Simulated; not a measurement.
# LaAs: how the settings move a relaxation

How sensitive is a relaxation of LaAs to its settings? A reference run comes first, then two runs with altered input.

Method: reference: DFT, PBEsol, PAW with the program's default frozen-core files, scalar-relativistic; relaxation of cell and atoms.

**1. The starting structure**

The structure is cubic, space group Fm-3m (No. 225). Conventional cell: a = 6.151 Å, b = 6.151 Å, c = 6.151 Å, α = 90.00°, β = 90.00°, γ = 90.00°. La (site symmetry m-3m) is surrounded by 6 As at 3.08 Å. As (site symmetry m-3m) has 6 La at 3.08 Å as nearest neighbours.

Coordinates:

```
CELL_PARAMETERS angstrom
0.00000 3.07550 3.07550
3.07550 0.00000 3.07550
3.07550 3.07550 0.00000
ATOMIC_POSITIONS crystal
La 0.50000 0.50000 0.50000
As 0.00000 0.00000 0.00000
```

**2. Reference**

input.yaml reads:

```yaml
crystal:
  lattice:
    - [0.0, 3.0755, 3.0755]
    - [3.0755, 0.0, 3.0755]
    - [3.0755, 3.0755, 0.0]
  atoms:
    - { symbol: La, position: [0.5, 0.5, 0.5] }
    - { symbol: As, position: [0.0, 0.0, 0.0] }
kpoints:
  mp_grid: { grid: [10, 10, 10] }
scf:
  occupations: { method: fermi_dirac, width: 0.05 }
hamiltonian:
  xc: pbesol
  pseudopotentials: { kind: paw }
relax:
  f_tol: 0.002
  max_steps: 80
  cell: {}
output:
  forces: true
  stress: true
```

Command:

```sh
dft run input.yaml --threads 1 --pin off --max-ram 3072MiB --backend cpu --events-out ev --progress --plain --runs-dir out
```

The main lines of its log:

```text
[...]
Basis set: ecut = 420 eV, 1139 PW (Γ), exchange–correlation on 60×60×60 points (8 copies of the dense FFT grid, shifted against one another)
[...]
k-points: 47 of 1000
[...]
SCF iter   1: F=—  HF=-10977.368839 eV  |F-HF|=—  |Δ(HF+E_count)|=         —  Δρ=1.92e-3  dr2=2.94e-3  ethr=1.77e-3  ⟨swp⟩=4.1  Hψ=3269  notcnv=0
preconditioner: auto → none  [insulator: Δε(μ)=0.169 eV  Ē_g=10.939 eV  σ=0.050 eV  W_gap=0.61  n_scr=14 (ndim 8)  ℏωp=18.2 eV  f_vac=0.000  D(μ)=0.20/eV (n_scr^D=0)  ε∞_Penn≈3.8]
SCF iter   2: F=—  HF=-10977.367395 eV  |F-HF|=—  |Δ(HF+E_count)|=   1.44e-3  Δρ=8.31e-4  dr2=2.35e-4  ethr=1.13e-5  ⟨swp⟩=2.0  Hψ=1974  notcnv=0
[...]
relax step   1: F+E_penalty+E_count = -10977.36744222 eV  Δ(F+E_penalty+E_count) = +0.000e0 eV  max|allowed force component| = 3.971e-29 eV/Å  Δτ_max = 0.0000 Å  P = -1.367 GPa  Ω = 58.180 Å³  (6 SCF iters, dr2 threshold 1.00e-7 eV, accepted)
[...]
Basis set: ecut = 420 eV, 1067 PW (Γ), exchange–correlation on 60×60×60 points (8 copies of the dense FFT grid, shifted against one another)
[...]
relax step   2: F+E_penalty+E_count = -10977.36790776 eV  Δ(F+E_penalty+E_count) = -4.655e-4 eV  max|allowed force component| = 1.183e-30 eV/Å  Δτ_max = 0.0000 Å  P = +1.414 GPa  Ω = 55.947 Å³  energy of the carried Pulay correction = +1.405e-4 eV  (5 SCF iter
[...]
relax step   3: F+E_penalty+E_count = -10977.37251696 eV  Δ(F+E_penalty+E_count) = -4.609e-3 eV  max|allowed force component| = 3.221e-30 eV/Å  Δτ_max = 0.0000 Å  P = -0.043 GPa  Ω = 57.061 Å³  energy of the carried Pulay correction = +6.978e-5 eV  (5 SCF iter
[...]
SCF iter   4: F=—  HF=-10977.372452 eV  |F-HF|=—  |Δ(HF+E_count)|=  1.46e-10  Δρ=6.09e-7  dr2=2.97e-10  ethr=6.02e-12  ⟨swp⟩=2.0  Hψ=1414  notcnv=0
SCF iter   5: F=-10977.372452 eV  HF=-10977.372452 eV  |F-HF|=0.00e0  |Δ(HF+E_count)|=  2.00e-11  Δρ=1.02e-7  dr2=2.82e-12  ethr=1.00e-12  ⟨swp⟩=4.9  Hψ=3859  notcnv=0
[...]
relax step   4: F+E_penalty+E_count = -10977.37245169 eV  Δ(F+E_penalty+E_count) = +6.527e-5 eV  max|allowed force component| = 3.024e-30 eV/Å  Δτ_max = 0.0000 Å  P = -0.044 GPa  Ω = 57.061 Å³  stress off target by 4.38e-2 GPa  SCF on the basis re-selected at 
[...]
SCF converged after 5 iterations
Free energy (F): -10977.372452 eV
[...]
E sigma→0 (E₀):  -10977.371555 eV
[...]
Fermi energy:    10.055073 eV
[...]
  P = ⅓ Tr σ = -0.0438 GPa (-0.438 kbar)
--- Relaxed structure (3 steps of the walk, 3 accepted, 1 SCFs on fresh bases) ---
[...]
```

It took 8.3 s on 1 thread of Arm Neoverse V2, shared host; peak memory 0.37 GiB.

**3. Changing settings: ecutwfc 25.7 Ry**

Changes to input.yaml since step 2:

```diff
@@ -22 +22,7 @@
   stress: true
+  write_density: true
+  write_potential: true
+  elf: true
+  volumetric_format: npy
+basis:
+  ecutwfc: "25.7 Ry"
```

Command:

```sh
dft run input.yaml --threads 1 --pin off --max-ram 3072MiB --backend cpu --events-out ev --progress --plain --runs-dir out
```

What it wrote:

```text
Warning: basis.ecutwfc = 349.6663132609458 eV is below the records' recommended 420 eV, and the density's cutoff is lower with it unless basis.ecutrho_ratio is high enough to keep the records' density cutoff: compare with a run at a higher cutoff
Engine: dft
Pseudopotentials: kind: paw
Pseudopotential: La, paw, valence charge 11, recommended cutoff 420 eV (normal), La.paw
Pseudopotential: As, paw, valence charge 15, recommended cutoff 420 eV (normal), As.paw
Functional definition: PBEsol
  exchange = pbesol_x
  correlation = pbesol_c
Crystal: 2 atoms, lattice volume = 58.180 Å³
Basis set: ecut = 349.6663132609458 eV, 869 PW (Γ), exchange–correlation on 54×54×54 points (8 copies of the dense FFT grid, shifted against one another)
Bands: 17, of which v1, the nominal top of the filled ones, is band 13 counted from 1 (12 counted from 0)
Symmetry: 48 space group operations
Space group: Fm-3m (ITA 225), of the structure as read, at distance tolerance 3.9e-5 Å
k-points: 47 of 1000
Non-local potential: La, projectors of the file, l = 0: 3, l = 1: 2, l = 2: 2, l = 3: 3
Non-local potential: As, projectors of the file, l = 0: 2, l = 1: 2, l = 2: 3, l = 3: 1
PAW form: soft (Blöchl's): semilocal exchange-correlation on the pseudo side does not see the compensation charge
PAW frozen core: La, regenerated for the run's functional, and the local potential with it (the file was generated under x = pbe(κ = 0.804, μ = 0.2195149727645171), c = pbe(β = 0.06672455060314922))
PAW frozen core: As, regenerated for the run's functional, and the local potential with it (the file was generated under x = pbe(κ = 0.804, μ = 0.2195149727645171), c = pbe(β = 0.06672455060314922))
PAW one-centre angular grid: La, 590 points (default); XC on 64 Gauss nodes
PAW one-centre angular grid: As, 590 points (default); XC on 64 Gauss nodes
Initial density: superposition of atomic densities (neutral atoms: chi_scale 0, normalization atom), corrected by the library's trained network
Initial wavefunctions: pseudopotential atomic-orbital guess
Functional: x = pbesol(κ = 0.804, μ = 0.12345679012345678), c = pbesol(β = 0.046)
SCF iter   1: F=—  HF=-10977.361555 eV  |F-HF|=—  |Δ(HF+E_count)|=         —  Δρ=1.93e-3  dr2=3.02e-3  ethr=1.77e-3  ⟨swp⟩=4.1  Hψ=3233  notcnv=0
preconditioner: auto → none  [insulator: Δε(μ)=0.170 eV  Ē_g=10.940 eV  σ=0.050 eV  W_gap=0.61  n_scr=14 (ndim 8)  ℏωp=18.2 eV  f_vac=0.000  D(μ)=0.20/eV (n_scr^D=0)  ε∞_Penn≈3.8]
SCF iter   2: F=—  HF=-10977.360028 eV  |F-HF|=—  |Δ(HF+E_count)|=   1.53e-3  Δρ=8.07e-4  dr2=2.48e-4  ethr=1.16e-5  ⟨swp⟩=2.0  Hψ=1964  notcnv=0
SCF iter   3: F=—  HF=-10977.360073 eV  |F-HF|=—  |Δ(HF+E_count)|=   4.46e-5  Δρ=4.21e-4  dr2=8.84e-5  ethr=9.54e-7  ⟨swp⟩=3.0  Hψ=1423  notcnv=0
SCF iter   4: F=—  HF=-10977.360097 eV  |F-HF|=—  |Δ(HF+E_count)|=   2.44e-5  Δρ=1.50e-4  dr2=7.50e-6  ethr=3.40e-7  ⟨swp⟩=2.0  Hψ=989  notcnv=0
iter 5 did not close the SCF: its close was put off for the readings that it lacked (scf_convergence_deferred on its scf_iter line)
SCF iter   5: F=-10977.360100 eV  HF=-10977.360100 eV  |F-HF|=3.20e-8  |Δ(HF+E_count)|=   3.02e-6  Δρ=1.38e-5  dr2=4.34e-8  ethr=2.88e-8  ⟨swp⟩=2.0  Hψ=953  notcnv=0
SCF iter   6: F=-10977.360100 eV  HF=-10977.360100 eV  |F-HF|=6.22e-10  |Δ(HF+E_count)|=   3.67e-8  Δρ=2.67e-6  dr2=2.01e-9  ethr=1.67e-10  ⟨swp⟩=6.0  Hψ=4850  notcnv=0
SCF 1 converged in 6 iterations: F = -10977.360100 eV  dr2 = 2.01e-9
relax step   1: F+E_penalty+E_count = -10977.36010014 eV  Δ(F+E_penalty+E_count) = +0.000e0 eV  max|allowed force component| = 4.746e-29 eV/Å  Δτ_max = 0.0000 Å  P = -1.373 GPa  Ω = 58.180 Å³  (6 SCF iters, dr2 threshold 1.00e-7 eV, accepted)
Crystal: 2 atoms, lattice volume = 55.936 Å³
Initial density: handed on by an earlier stage of this run
Initial wavefunctions: those handed on with the density
iter 1 solved again at ethr=8.95e-6 eV; its pass at ethr=3.10e-3 eV (dr2=2.33e-3 eV) is discarded
SCF iter   1: F=—  HF=-10977.364243 eV  |F-HF|=—  |Δ(HF+E_count)|=         —  Δρ=1.52e-3  dr2=2.40e-3  ethr=8.95e-6  ⟨swp⟩=2.0  Hψ=6158  notcnv=0
preconditioner: auto → none  [insulator: Δε(μ)=0.176 eV  Ē_g=10.995 eV  σ=0.050 eV  W_gap=0.59  n_scr=14 (ndim 8)  ℏωp=18.6 eV  f_vac=0.000  D(μ)=0.20/eV (n_scr^D=0)  ε∞_Penn≈3.9]
SCF iter   2: F=—  HF=-10977.363572 eV  |F-HF|=—  |Δ(HF+E_count)|=   6.71e-4  Δρ=8.12e-4  dr2=5.25e-4  ethr=8.95e-6  ⟨swp⟩=2.0  Hψ=1174  notcnv=0
SCF iter   3: F=—  HF=-10977.363422 eV  |F-HF|=—  |Δ(HF+E_count)|=   1.51e-4  Δρ=3.43e-4  dr2=5.16e-5  ethr=2.02e-6  ⟨swp⟩=2.9  Hψ=1444  notcnv=0
SCF iter   4: F=—  HF=-10977.363413 eV  |F-HF|=—  |Δ(HF+E_count)|=   8.83e-6  Δρ=5.44e-5  dr2=1.31e-6  ethr=1.98e-7  ⟨swp⟩=2.0  Hψ=921  notcnv=0
SCF iter   5: F=-10977.363413 eV  HF=-10977.363413 eV  |F-HF|=4.65e-9  |Δ(HF+E_count)|=   1.73e-7  Δρ=7.72e-6  dr2=1.62e-8  ethr=7.69e-10  ⟨swp⟩=8.0  Hψ=5166  notcnv=0
SCF 2 converged in 5 iterations: F = -10977.363413 eV  dr2 = 1.62e-8
  Residual-converged pass: ⟨swp⟩=1.0  Hψ=988  notcnv=0  max |occ|·‖R‖ = 7.1e-9 eV (tolerance 1.0e-8 eV)  dr2=1.62e-8  dr2_onsite=1.44e-8  max |Δocc| = 1.2e-10
relax step   2: F+E_penalty+E_count = -10977.36341253 eV  Δ(F+E_penalty+E_count) = -3.312e-3 eV  max|allowed force component| = 2.293e-30 eV/Å  Δτ_max = 0.0000 Å  P = +1.528 GPa  Ω = 55.936 Å³  energy of the carried Pulay correction = +3.768e-3 eV  (5 SCF iters, dr2 threshold 2.00e-7 eV, rejected (line search))
Crystal: 2 atoms, lattice volume = 57.096 Å³
iter 1 solved again at ethr=2.35e-6 eV; its pass at ethr=3.10e-3 eV (dr2=6.11e-4 eV) is discarded
SCF iter   1: F=—  HF=-10977.366977 eV  |F-HF|=—  |Δ(HF+E_count)|=         —  Δρ=8.06e-4  dr2=6.99e-4  ethr=2.35e-6  ⟨swp⟩=2.0  Hψ=6177  notcnv=0
preconditioner: auto → none  [insulator: Δε(μ)=0.169 eV  Ē_g=10.975 eV  σ=0.050 eV  W_gap=0.61  n_scr=14 (ndim 8)  ℏωp=18.4 eV  f_vac=0.000  D(μ)=0.20/eV (n_scr^D=0)  ε∞_Penn≈3.8]
SCF iter   2: F=—  HF=-10977.366787 eV  |F-HF|=—  |Δ(HF+E_count)|=   1.89e-4  Δρ=4.39e-4  dr2=1.65e-4  ethr=2.35e-6  ⟨swp⟩=2.3  Hψ=1102  notcnv=0
SCF iter   3: F=—  HF=-10977.366741 eV  |F-HF|=—  |Δ(HF+E_count)|=   4.67e-5  Δρ=1.80e-4  dr2=1.50e-5  ethr=6.33e-7  ⟨swp⟩=2.9  Hψ=1360  notcnv=0
SCF iter   4: F=—  HF=-10977.366748 eV  |F-HF|=—  |Δ(HF+E_count)|=   7.02e-6  Δρ=3.04e-5  dr2=4.22e-7  ethr=5.77e-8  ⟨swp⟩=2.0  Hψ=925  notcnv=0
SCF iter   5: F=—  HF=-10977.366746 eV  |F-HF|=—  |Δ(HF+E_count)|=   1.51e-6  Δρ=3.91e-6  dr2=3.93e-9  ethr=1.62e-9  ⟨swp⟩=2.8  Hψ=1368  notcnv=0
SCF iter   6: F=—  HF=-10977.366746 eV  |F-HF|=—  |Δ(HF+E_count)|=   2.90e-9  Δρ=9.91e-7  dr2=2.95e-10  ethr=1.51e-11  ⟨swp⟩=2.0  Hψ=1412  notcnv=0
SCF iter   7: F=-10977.366746 eV  HF=-10977.366746 eV  |F-HF|=3.64e-12  |Δ(HF+E_count)|=  5.82e-11  Δρ=8.83e-8  dr2=3.13e-12  ethr=1.00e-12  ⟨swp⟩=4.2  Hψ=4146  notcnv=0
SCF 3 converged in 7 iterations: F = -10977.366746 eV  dr2 = 3.13e-12
relax step   3: F+E_penalty+E_count = -10977.36674620 eV  Δ(F+E_penalty+E_count) = -6.646e-3 eV  max|allowed force component| = 2.087e-30 eV/Å  Δτ_max = 0.0000 Å  P = -0.038 GPa  Ω = 57.096 Å³  energy of the carried Pulay correction = +1.802e-3 eV  (7 SCF iters, accepted)
Initial wavefunctions: pseudopotential atomic-orbital guess (no wavefunctions were taken with the density)
iter 1 solved again at ethr=5.58e-8 eV; its pass at ethr=3.10e-3 eV (dr2=1.45e-5 eV) is discarded
SCF iter   1: F=—  HF=-10977.365115 eV  |F-HF|=—  |Δ(HF+E_count)|=         —  Δρ=5.85e-5  dr2=2.76e-7  ethr=5.58e-8  ⟨swp⟩=3.0  Hψ=5543  notcnv=0
preconditioner: auto → none  [insulator: Δε(μ)=0.170 eV  Ē_g=10.968 eV  σ=0.050 eV  W_gap=0.61  n_scr=14 (ndim 8)  ℏωp=18.4 eV  f_vac=0.000  D(μ)=0.20/eV (n_scr^D=0)  ε∞_Penn≈3.8]
SCF iter   2: F=—  HF=-10977.365124 eV  |F-HF|=—  |Δ(HF+E_count)|=   9.07e-6  Δρ=3.07e-5  dr2=1.29e-7  ethr=1.06e-9  ⟨swp⟩=2.2  Hψ=1429  notcnv=0
SCF iter   3: F=—  HF=-10977.365124 eV  |F-HF|=—  |Δ(HF+E_count)|=   8.73e-8  Δρ=1.25e-5  dr2=3.87e-8  ethr=4.95e-10  ⟨swp⟩=2.0  Hψ=997  notcnv=0
SCF iter   4: F=—  HF=-10977.365124 eV  |F-HF|=—  |Δ(HF+E_count)|=   6.42e-9  Δρ=4.11e-6  dr2=4.78e-9  ethr=1.49e-10  ⟨swp⟩=3.0  Hψ=1421  notcnv=0
SCF iter   5: F=—  HF=-10977.365124 eV  |F-HF|=—  |Δ(HF+E_count)|=   1.09e-9  Δρ=4.80e-7  dr2=3.60e-11  ethr=1.84e-11  ⟨swp⟩=2.0  Hψ=1103  notcnv=0
SCF iter   6: F=-10977.365124 eV  HF=-10977.365124 eV  |F-HF|=5.46e-12  |Δ(HF+E_count)|=  5.64e-11  Δρ=1.19e-7  dr2=2.61e-12  ethr=1.00e-12  ⟨swp⟩=5.4  Hψ=3488  notcnv=0
SCF 4 converged in 6 iterations: F = -10977.365124 eV  dr2 = 2.61e-12
relax step   4: F+E_penalty+E_count = -10977.36512441 eV  Δ(F+E_penalty+E_count) = +1.622e-3 eV  max|allowed force component| = 3.673e-30 eV/Å  Δτ_max = 0.0000 Å  P = -0.093 GPa  Ω = 57.096 Å³  stress off target by 9.29e-2 GPa  SCF on the basis re-selected at this cell (its energy is not comparable with the rows above)  (6 SCF iters)
basis re-selected at this cell: Δ(F+E_penalty+E_count) = +1.622e-3 eV, ΔP = -0.054 GPa vs the last step (what re-selecting the basis moved, of the pressure what is left beyond the Pulay correction that the steps carried, after the strain that the cell walked since its last selection, with what the two solves' SCF thresholds leave and, on support functions, any second-order correction that the steps lacked; it is no measure of the basis error at this ecutwfc). This SCF's stress stands 9.29e-2 GPa from its target on what of the cell is left free (relax.cell.stress_tol is 5.00e-2 GPa) and its largest allowed force component is 3.67e-30 eV/Å (relax.f_tol is 2.00e-3 eV/Å): not within both, so this SCF does not close the relaxation
Crystal: 2 atoms, lattice volume = 57.022 Å³
iter 1 solved again at ethr=9.37e-9 eV; its pass at ethr=3.10e-3 eV (dr2=2.44e-6 eV) is discarded
SCF iter   1: F=—  HF=-10977.365261 eV  |F-HF|=—  |Δ(HF+E_count)|=         —  Δρ=5.07e-5  dr2=2.76e-6  ethr=9.37e-9  ⟨swp⟩=2.2  Hψ=5854  notcnv=0
preconditioner: auto → none  [insulator: Δε(μ)=0.170 eV  Ē_g=10.970 eV  σ=0.050 eV  W_gap=0.60  n_scr=14 (ndim 8)  ℏωp=18.4 eV  f_vac=0.000  D(μ)=0.20/eV (n_scr^D=0)  ε∞_Penn≈3.8]
SCF iter   2: F=—  HF=-10977.365270 eV  |F-HF|=—  |Δ(HF+E_count)|=   8.74e-6  Δρ=2.77e-5  dr2=6.46e-7  ethr=9.37e-9  ⟨swp⟩=2.2  Hψ=1035  notcnv=0
SCF iter   3: F=—  HF=-10977.365270 eV  |F-HF|=—  |Δ(HF+E_count)|=   1.83e-7  Δρ=1.15e-5  dr2=5.99e-8  ethr=2.49e-9  ⟨swp⟩=2.6  Hψ=1236  notcnv=0
SCF iter   4: F=-10977.365270 eV  HF=-10977.365270 eV  |F-HF|=3.53e-10  |Δ(HF+E_count)|=   1.77e-8  Δρ=1.86e-6  dr2=1.58e-9  ethr=8.31e-11  ⟨swp⟩=7.0  Hψ=4464  notcnv=0
SCF 5 converged in 4 iterations: F = -10977.365270 eV  dr2 = 1.58e-9
relax step   5: F+E_penalty+E_count = -10977.36526969 eV  Δ(F+E_penalty+E_count) = -1.453e-4 eV  max|allowed force component| = 1.841e-30 eV/Å  Δτ_max = 0.0000 Å  P = +0.001 GPa  Ω = 57.022 Å³  energy of the carried Pulay correction = +1.241e-4 eV  (4 SCF iters, dr2 threshold 2.16e-8 eV, accepted)
iter 1 solved again at ethr=4.77e-8 eV; its pass at ethr=3.10e-3 eV (dr2=1.24e-5 eV) is discarded
SCF iter   1: F=—  HF=-10977.365153 eV  |F-HF|=—  |Δ(HF+E_count)|=         —  Δρ=4.24e-6  dr2=2.67e-9  ethr=4.77e-8  ⟨swp⟩=3.0  Hψ=5581  notcnv=0
preconditioner: auto → none  [insulator: Δε(μ)=0.170 eV  Ē_g=10.971 eV  σ=0.050 eV  W_gap=0.61  n_scr=14 (ndim 8)  ℏωp=18.4 eV  f_vac=0.000  D(μ)=0.20/eV (n_scr^D=0)  ε∞_Penn≈3.8]
SCF iter   2: F=—  HF=-10977.365163 eV  |F-HF|=—  |Δ(HF+E_count)|=   1.00e-5  Δρ=1.88e-6  dr2=5.92e-10  ethr=1.03e-11  ⟨swp⟩=3.0  Hψ=1775  notcnv=0
SCF iter   3: F=—  HF=-10977.365163 eV  |F-HF|=—  |Δ(HF+E_count)|=  4.71e-10  Δρ=6.20e-7  dr2=6.25e-11  ethr=2.28e-12  ⟨swp⟩=2.0  Hψ=985  notcnv=0
SCF iter   4: F=-10977.365163 eV  HF=-10977.365163 eV  |F-HF|=9.09e-12  |Δ(HF+E_count)|=  4.18e-11  Δρ=1.52e-7  dr2=1.97e-11  ethr=1.00e-12  ⟨swp⟩=6.3  Hψ=3884  notcnv=0
SCF 6 converged in 4 iterations: F = -10977.365163 eV  dr2 = 1.97e-11
relax step   6: F+E_penalty+E_count = -10977.36516306 eV  Δ(F+E_penalty+E_count) = +1.066e-4 eV  max|allowed force component| = 3.706e-30 eV/Å  Δτ_max = 0.0000 Å  P = -0.001 GPa  Ω = 57.022 Å³  stress off target by 9.60e-4 GPa  SCF on the basis re-selected at this cell (its energy is not comparable with the rows above)  (4 SCF iters)
basis re-selected at this cell: Δ(F+E_penalty+E_count) = +1.066e-4 eV, ΔP = -0.002 GPa vs the last step (what re-selecting the basis moved, of the pressure what is left beyond the Pulay correction that the steps carried, after the strain that the cell walked since its last selection, with what the two solves' SCF thresholds leave and, on support functions, any second-order correction that the steps lacked; it is no measure of the basis error at this ecutwfc). This SCF's stress stands 9.60e-4 GPa from its target on what of the cell is left free (relax.cell.stress_tol is 5.00e-2 GPa) and its largest allowed force component is 3.71e-30 eV/Å (relax.f_tol is 2.00e-3 eV/Å): within both
SCF converged after 4 iterations
Free energy (F): -10977.365163 eV
Harris-Foulkes:  -10977.365163 eV  (|F-HF|=9.09e-12)
Internal energy: -10977.363370 eV  (E = F + TS)
E sigma→0 (E₀):  -10977.364266 eV
Entropy (-TS):   -0.001793 eV (-0.897 meV/atom)
Fermi energy:    10.063710 eV
--- Per-component energies (eV) ---
  E_band       = -262.885355
  E_kinetic    = 296.006005
  E_local      = -2215.146662  (includes V_loc(G=0)·N_el)
  E_nonlocal   = -571.088069
  E_hartree    = 1144.609906
  E_xc         = -217.712709
  E_vxc        = -227.359849  (∫ρ·V_xc dr)
  E_paw        = -7122.061188  (= ΣΔE_a)
  E_vpaw       = 165.483482  (= ΣTr[D̂ρ^β])
  E_aug_tail   = 0.000059  (compensation charges beyond the density's cutoff)
  E_ewald      = -2293.106649
  E_core_change = 1.135938  (= ΣΔE_core)
  E_smearing   = -0.001793  (= −TS)
  E_closure    = 0.000000  (closes the sum)
  Σ components = -10977.365163   (vs F -10977.365163, Δ=0.00e0)
--- Forces (eV/Å), atoms counted from 1 ---
  atom   1  La     0.00000000    -0.00000000     0.00000000
  atom   2  As     0.00000000     0.00000000    -0.00000000
  max |Σ_I F_I| component: 7.31e-30 eV/Å
--- Stress (GPa, compression-positive) ---
       -0.000960      -0.000000      -0.000000
       -0.000000      -0.000960      -0.000000
       -0.000000      -0.000000      -0.000960
  P = ⅓ Tr σ = -0.0010 GPa (-0.010 kbar)
--- Band table (eV; the first three rows and the last of 47) ---
  k-point 0: bands = ["-23.9342", "-23.9342", "-23.9221", "-23.9221", "-23.9221", "-21.8526", "-5.3940", "-5.3940", "-5.3940", "0.1531", "10.1992", "10.1992", "10.1992", "11.7114", "11.7114", "11.7114", "12.4846"]
  k-point 1: bands = ["-23.9343", "-23.9343", "-23.9220", "-23.9220", "-23.9220", "-21.8485", "-5.4667", "-5.3974", "-5.3974", "0.2840", "9.6588", "9.8823", "9.8823", "11.7084", "11.8462", "11.8462", "12.6277"]
  k-point 2: bands = ["-23.9343", "-23.9343", "-23.9220", "-23.9220", "-23.9220", "-21.8380", "-5.6460", "-5.4063", "-5.4063", "0.6255", "8.6628", "9.2973", "9.2973", "11.7424", "12.1532", "12.1532", "12.8206"]
  k-point 46: bands = ["-23.9385", "-23.9342", "-23.9220", "-23.9217", "-23.9213", "-21.7910", "-5.7556", "-5.6707", "-5.6270", "0.8638", "8.4381", "8.9253", "9.0003", "11.7383", "12.4403", "12.7985", "12.8256"]
--- Relaxed structure (4 steps of the walk, 3 accepted, 2 SCFs on fresh bases) ---
  F+E_penalty+E_count = -10977.36516306 eV   max|allowed force component| = 3.706e-30 eV/Å   (the final SCF, on the basis selected at the relaxed cell)
  cell:  # Å, volume = 57.0222 Å³
    - [2.1400562538161475e-33, 3.0549535918601123, 3.0549535918601123]
    - [3.0549535918601123, 3.413899262040045e-33, 3.0549535918601123]
    - [3.0549535918601123, 3.0549535918601123, -9.681206862501621e-34]
  atoms:
    - { symbol: La, position: [0.5, 0.5, 0.5] }
    - { symbol: As, position: [3.971213012270297e-47, -3.8748063471731656e-47, -4.1046991639432477e-47] }
```

Run time: 13 s. Hardware: 1 thread of Arm Neoverse V2, shared host; peak memory 0.36 GiB.

Changing the cutoff moves the energy by +3.6 meV/atom. The lower cutoff gives the higher energy: the smaller basis describes the state less well. The log warns that the cutoff is under what these potentials recommend, so the shift is basis error. The variant is not converged in its settings.

(Continued in part 2 of 2.)
